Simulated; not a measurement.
# CH₉B₂NSi: single points with varied inputs

Aim: run CH₉B₂NSi under a spread of inputs, and see what each costs and gives.

Program: an electronic-structure code, Gaussian basis. Level of theory: the settings change from run to run. These are calculated values, not measurements.

## Step 1: The geometry

An earlier PBE0-D4 in a triple-zeta def2 set relaxation fixed the geometry.

SMILES `BCB(N)[SiH3]`, 14 atoms, charge 0, spin multiplicity 1.

Atoms are counted from 1 here; the program's logs count them from 0.

Bond lengths: B1–C2 1.539 Å, B1–H6 1.199 Å, B1–H7 1.200 Å, C2–B3 1.600 Å, C2–H8 1.091 Å, C2–H9 1.094 Å, B3–N4 1.393 Å, B3–Si5 2.022 Å, N4–H10 1.006 Å, N4–H11 1.009 Å, Si5–H12 1.494 Å, Si5–H13 1.491 Å, Si5–H14 1.492 Å. Angles: C2–B1–H6 121.2°, C2–B1–H7 120.5°, H6–B1–H7 118.1°, B1–C2–B3 99.6°, B1–C2–H8 114.4°, B1–C2–H9 113.6°, B3–C2–H8 109.4°, B3–C2–H9 108.3°, H8–C2–H9 110.8°, C2–B3–N4 119.2°, C2–B3–Si5 121.4°, N4–B3–Si5 119.4°, B3–N4–H10 123.3°, B3–N4–H11 123.2°, H10–N4–H11 113.5°, B3–Si5–H12 112.6°, B3–Si5–H13 110.9°, B3–Si5–H14 110.8° and more.

## Step 2: PBE0-DH/def2-SVPD

Set apart from the defaults: atoms shaken by 0.03 Å, finite nuclei.

in.yaml reads:

```yaml
crystal:
  periodic: [false, false, false]
  atoms:
    - {symbol: B, position_ang: [-1.908978, -0.550457, 0.436759]}
    - {symbol: C, position_ang: [-0.866110, -0.891657, -0.593107]}
    - {symbol: B, position_ang: [0.399297, -0.177414, 0.013036]}
    - {symbol: N, position_ang: [0.982162, -0.693000, 1.123579]}
    - {symbol: Si, position_ang: [1.155744, 1.478590, -0.799743]}
    - {symbol: H, position_ang: [-2.538883, 0.494295, 0.471783]}
    - {symbol: H, position_ang: [-2.093990, -1.254961, 1.432600]}
    - {symbol: H, position_ang: [-1.096437, -0.461686, -1.583135]}
    - {symbol: H, position_ang: [-0.650456, -1.910687, -0.635654]}
    - {symbol: H, position_ang: [1.837302, -0.370187, 1.572080]}
    - {symbol: H, position_ang: [0.672199, -1.489386, 1.643608]}
    - {symbol: H, position_ang: [2.319457, 2.021551, -0.080570]}
    - {symbol: H, position_ang: [0.133697, 2.570589, -0.911137]}
    - {symbol: H, position_ang: [1.608466, 1.179112, -2.206029]}
basis:
  gaussian: {orbitals: def2-SVPD, nuclear_model: gaussian}
hamiltonian: {xc: {name: PBE0-DH}}
output: {forces: true}
```

Command:

```
> dft run in.yaml --threads 4 --pin off --events-out ev --progress --plain --max-ram 10444MiB
```

The log of the run, cut to the lines that bear on the results:

```text
Functional definition: PBE0-DH
  name "PBE0-DH"
  cite "Brémond & Adamo, J. Chem. Phys. 135, 024106 (2011) doi:10.1063/1.3604569"
  cite "Perdew, Burke & Ernzerhof, Phys. Rev. Lett. 77, 3865 (1996) doi:10.1103/PhysRevLett.77.3865"
[...]
1735 factors; integrals over basis functions are off by at most 9.4e-4 eV
[...]
mean field -11887.46003269 eV, -436.8560985914 hartree, gradient 4.6e-6 eV, S^2 0.000000; 0 other end points of the search recorded, 0 dependent functions left out
9 core orbitals not correlated: weight in the atoms' cores, before any rotation towards them, 1.000 or more for the frozen orbitals, at most 0.000 for the correlated occupied ones
reference -11887.46006037 eV, -436.8560996086 hartree; 14, 14 occupied and 153, 153 virtual orbitals, 1735 factors
second order -20.88976953 eV of doubles, -0.00000000 eV of singles
[...]
Total energy: -11890.07128156 eV, -436.9520602174 hartree
Atom 0 at    -1.908978    -0.550457     0.436759 Å, force    -0.990639     0.305227     1.630211 eV/Å
Atom 1 at    -0.866110    -0.891657    -0.593107 Å, force    -0.504353     1.800883    -1.046525 eV/Å
Atom 2 at     0.399297    -0.177414     0.013036 Å, force    -0.391276     0.680301    -0.914293 eV/Å
Atom 3 at     0.982162    -0.693000     1.123579 Å, force     1.690423    -0.527368     2.071425 eV/Å
Atom 4 at     1.155744     1.478590    -0.799743 Å, force    -0.123463     0.274613    -0.794996 eV/Å
Atom 5 at    -2.538883     0.494295     0.471783 Å, force     0.221281    -0.243810    -0.282972 eV/Å
Atom 6 at    -2.093990    -1.254961     1.432600 Å, force     0.142046     0.142043    -0.525851 eV/Å
Atom 7 at    -1.096437    -0.461686    -1.583135 Å, force     0.153225    -0.209645     0.188359 eV/Å
Atom 8 at    -0.650456    -1.910687    -0.635654 Å, force     0.404939    -2.117109    -0.219142 eV/Å
Atom 9 at     1.837302    -0.370187     1.572080 Å, force    -0.379997     0.307408    -0.507806 eV/Å
Atom 10 at     0.672199    -1.489386     1.643608 Å, force    -0.547961    -0.516831    -0.081337 eV/Å
Atom 11 at     2.319457     2.021551    -0.080570 Å, force     0.317477     0.136921     0.252025 eV/Å
Atom 12 at     0.133697     2.570589    -0.911137 Å, force     0.066154    -0.107055     0.039145 eV/Å
Atom 13 at     1.608466     1.179112    -2.206029 Å, force    -0.057855     0.074421     0.191756 eV/Å
Dipole moment:     0.247392    -0.356316     0.264161 e Å
```

Run time: 6.5 s. Hardware: 4 threads of INTEL XEON PLATINUM 8581C at 2.10GHz, shared host; peak memory 0.68 GiB.

Largest force 2.725 eV/Å, dipole 2.44 D.

## Step 3: BHLYP/cc-pVDZ

Set apart from the defaults: charge +1, multiplicity 2, high accuracy, the search for lower states set to full.

in.yaml reads:

```yaml
crystal:
  periodic: [false, false, false]
  atoms:
    - {symbol: B, position_ang: [-1.913020, -0.532207, 0.501835]}
    - {symbol: C, position_ang: [-0.888848, -0.900070, -0.585825]}
    - {symbol: B, position_ang: [0.407828, -0.182704, 0.016608]}
    - {symbol: N, position_ang: [0.996197, -0.699149, 1.168720]}
    - {symbol: Si, position_ang: [1.173891, 1.487973, -0.825794]}
    - {symbol: H, position_ang: [-2.491891, 0.517066, 0.479768]}
    - {symbol: H, position_ang: [-2.084052, -1.252042, 1.446530]}
    - {symbol: H, position_ang: [-1.107851, -0.485019, -1.570862]}
    - {symbol: H, position_ang: [-0.686918, -1.973209, -0.652338]}
    - {symbol: H, position_ang: [1.816371, -0.302720, 1.595729]}
    - {symbol: H, position_ang: [0.649369, -1.516618, 1.647206]}
    - {symbol: H, position_ang: [2.333533, 2.036343, -0.060499]}
    - {symbol: H, position_ang: [0.140907, 2.559355, -0.917001]}
    - {symbol: H, position_ang: [1.641684, 1.213602, -2.215278]}
basis:
  gaussian: {orbitals: cc-pVDZ}
total_charge: 1
magnetization: {spin_polarized: true, initial_magnetization: 1}
hamiltonian: {xc: {name: BHLYP}}
accuracy: high
scf: {lower_state_search: full}
output: {forces: true}
```

Same command.

The log of the run, cut to the lines that bear on the results:

```text
Functional definition: BHLYP
  name "BHLYP"
  cite "Becke, J. Chem. Phys. 98, 1372 (1993) doi:10.1063/1.464304"
  cite "Becke, Phys. Rev. A 38, 3098 (1988) doi:10.1103/PhysRevA.38.3098"
  cite "Lee, Yang & Parr, Phys. Rev. B 37, 785 (1988) doi:10.1103/PhysRevB.37.785"
[...]
2915 factors; integrals over basis functions are off by at most 3.9e-9 eV
[...]
mean field -11892.61882481 eV, -437.0456807052 hartree, gradient 6.3e-8 eV, S^2 0.757842; 6 other end points of the search recorded, 0 dependent functions left out
[...]
reference -11892.61885799 eV, -437.0456819244 hartree; 23, 22 occupied and 96, 97 virtual orbitals, 2915 factors
Total energy: -11892.61885799 eV, -437.0456819244 hartree
Atom 0 at    -1.913020    -0.532207     0.501835 Å, force    -1.065005     1.046126     1.279592 eV/Å
Atom 1 at    -0.888848    -0.900070    -0.585825 Å, force     0.598390     0.328056    -1.819944 eV/Å
[...]
Atom 4 at     1.173891     1.487973    -0.825794 Å, force     0.877713     2.823742    -2.033641 eV/Å
Atom 5 at    -2.491891     0.517066     0.479768 Å, force     0.138196    -0.117927    -0.124529 eV/Å
Atom 6 at    -2.084052    -1.252042     1.446530 Å, force     0.066392    -0.208089    -0.288658 eV/Å
Atom 7 at    -1.107851    -0.485019    -1.570862 Å, force    -0.582506    -0.186964    -0.068518 eV/Å
Atom 8 at    -0.686918    -1.973209    -0.652338 Å, force     0.627559     0.081354    -0.161989 eV/Å
Atom 9 at     1.816371    -0.302720     1.595729 Å, force     0.197858    -0.070972     0.156073 eV/Å
Atom 10 at     0.649369    -1.516618     1.647206 Å, force    -0.153516    -0.083964     0.070255 eV/Å
Atom 11 at     2.333533     2.036343    -0.060499 Å, force    -0.183674    -0.636108     0.446424 eV/Å
Atom 12 at     0.140907     2.559355    -0.917001 Å, force    -0.260409    -0.469188     0.278895 eV/Å
Atom 13 at     1.641684     1.213602    -2.215278 Å, force    -0.195055    -0.490340     0.239376 eV/Å
Dipole moment:     0.230234    -0.234962     0.148697 e Å
```

Wall time 15 s (4 threads of INTEL XEON PLATINUM 8581C at 2.10GHz, shared host); peak memory 0.79 GiB.

Largest force 4.959 eV/Å, ⟨S²⟩ 0.758.

## Step 4: r2SCANh/def2-mTZVPP

Set apart from the defaults: charge +1, multiplicity 2.

in.yaml: that of step 3 with these lines changed.

```diff
@@ -18,8 +18,5 @@
 basis:
-  gaussian: {orbitals: cc-pVDZ}
+  gaussian: {orbitals: def2-mTZVPP}
 total_charge: 1
 magnetization: {spin_polarized: true, initial_magnetization: 1}
-hamiltonian: {xc: {name: BHLYP}}
-accuracy: high
-scf: {lower_state_search: full}
-output: {forces: true}
+hamiltonian: {xc: {name: r2SCANh}}
```

Same command.

The log of the run, cut to the lines that bear on the results:

```text
Functional definition: r2SCANh
  name "r2SCANh"
  cite "Bursch, Neugebauer, Ehlert & Grimme, J. Chem. Phys. 156, 134105 (2022) doi:10.1063/5.0086040"
  cite "Furness, Kaplan, Ning, Perdew & Sun, J. Phys. Chem. Lett. 11, 8208 (2020) doi:10.1021/acs.jpclett.0c02405"
  cite "Furness, Kaplan, Ning, Perdew & Sun, J. Phys. Chem. Lett. 11, 9248 (2020) doi:10.1021/acs.jpclett.0c03077"
  parent r2scan
[...]
1452 factors; their error is unknown
[...]
mean field -11892.93112381 eV, -437.0571574819 hartree, gradient 2.4e-5 eV, S^2 0.756278; 4 other end points of the search recorded, 0 dependent functions left out
reference -11892.93113943 eV, -437.0571580559 hartree; 23, 22 occupied and 130, 131 virtual orbitals, 1452 factors
Total energy: -11892.93113943 eV, -437.0571580559 hartree
```

It took 6 s on 4 threads of INTEL XEON PLATINUM 8581C at 2.10GHz, shared host.

⟨S²⟩ 0.756.

## Step 5: wB97X/aug-cc-pVTZ

Set apart from the defaults: multiplicity 3, coordinates scaled by 0.92, a grid of angular degree 23, relativity set to scalar.

in.yaml reads:

```yaml
crystal:
  periodic: [false, false, false]
  atoms:
    - {symbol: B, position_ang: [-1.759978, -0.489631, 0.461688]}
    - {symbol: C, position_ang: [-0.817741, -0.828064, -0.538959]}
    - {symbol: B, position_ang: [0.375202, -0.168088, 0.015279]}
    - {symbol: N, position_ang: [0.916501, -0.643217, 1.075223]}
    - {symbol: Si, position_ang: [1.079979, 1.368935, -0.759730]}
    - {symbol: H, position_ang: [-2.292540, 0.475700, 0.441386]}
    - {symbol: H, position_ang: [-1.917328, -1.151879, 1.330808]}
    - {symbol: H, position_ang: [-1.019223, -0.446217, -1.445193]}
    - {symbol: H, position_ang: [-0.631964, -1.815353, -0.600151]}
    - {symbol: H, position_ang: [1.671061, -0.278502, 1.468071]}
    - {symbol: H, position_ang: [0.597419, -1.395288, 1.515429]}
    - {symbol: H, position_ang: [2.146850, 1.873436, -0.055659]}
    - {symbol: H, position_ang: [0.129635, 2.354606, -0.843641]}
    - {symbol: H, position_ang: [1.510349, 1.116514, -2.038056]}
basis:
  gaussian: {orbitals: aug-cc-pVTZ, final_grid: {core_spheres: 8, valence_spheres: 7, degree: 23}}
magnetization: {spin_polarized: true, initial_magnetization: 2}
hamiltonian: {xc: {name: wB97X}, pseudopotentials: {relativity: scalar}}
output: {forces: true}
```

Same command.

The log of the run, cut to the lines that bear on the results:

```text
Functional definition: wB97X
  name "wB97X"
  cite "Chai & Head-Gordon, J. Chem. Phys. 128, 084106 (2008) doi:10.1063/1.2834918"
  cite "Becke, J. Chem. Phys. 107, 8554 (1997) doi:10.1063/1.475007"
[...]
  # The coefficients of nought are those of the uniform gas.
[...]
      + exact_x_lr(omega)
[...]
      + integral(e_c_pw_opposite_spin*poly(b97_u_opposite, 1, cos1, cos2, cos3, cos4))
1785 factors; their error is unknown
747 factors; integrals over basis functions are off by at most 1.4e-5 eV
[...]
mean field -11913.79818103 eV, -437.8240076904 hartree, gradient 5.3e-6 eV, S^2 2.008634; 4 other end points of the search recorded, 0 dependent functions left out
[...]
reference -11913.79813427 eV, -437.8240059721 hartree; 24, 22 occupied and 417, 419 virtual orbitals, 1785 factors
Total energy: -11913.79813427 eV, -437.8240059721 hartree
Relativity: scalar
[...]
Atom 4 at     1.079979     1.368935    -0.759730 Å, force    -0.286922     1.108333    -1.092540 eV/Å
Atom 5 at    -2.292540     0.475700     0.441386 Å, force    -1.561852     2.403014    -0.195334 eV/Å
Atom 6 at    -1.917328    -1.151879     1.330808 Å, force    -0.327256    -1.840770     2.225578 eV/Å
Atom 7 at    -1.019223    -0.446217    -1.445193 Å, force    -1.428733     1.035718    -3.567047 eV/Å
Atom 8 at    -0.631964    -1.815353    -0.600151 Å, force     1.256687    -3.595489    -0.729022 eV/Å
Atom 9 at     1.671061    -0.278502     1.468071 Å, force     3.927694     1.618950     2.287565 eV/Å
Atom 10 at     0.597419    -1.395288     1.515429 Å, force    -1.722938    -3.687808     2.227600 eV/Å
Atom 11 at     2.146850     1.873436    -0.055659 Å, force     1.988157     0.474310     1.723100 eV/Å
Atom 12 at     0.129635     2.354606    -0.843641 Å, force    -1.968931     1.883095    -0.184363 eV/Å
Atom 13 at     1.510349     1.116514    -2.038056 Å, force     0.887802    -0.607647    -2.616796 eV/Å
Dipole moment:     0.577437    -0.037957    -0.027385 e Å
```

It took 59 s on 4 threads of INTEL XEON PLATINUM 8581C at 2.10GHz, shared host; peak memory 4.3 GiB.

Largest force 4.825 eV/Å, dipole 2.78 D, ⟨S²⟩ 2.009.

(Part 1 of 2 ends here.)

Hardware for the timed runs behind this: 4 threads of Intel Xeon Platinum 8581C. The machines were shared with other jobs. The program was a development build.
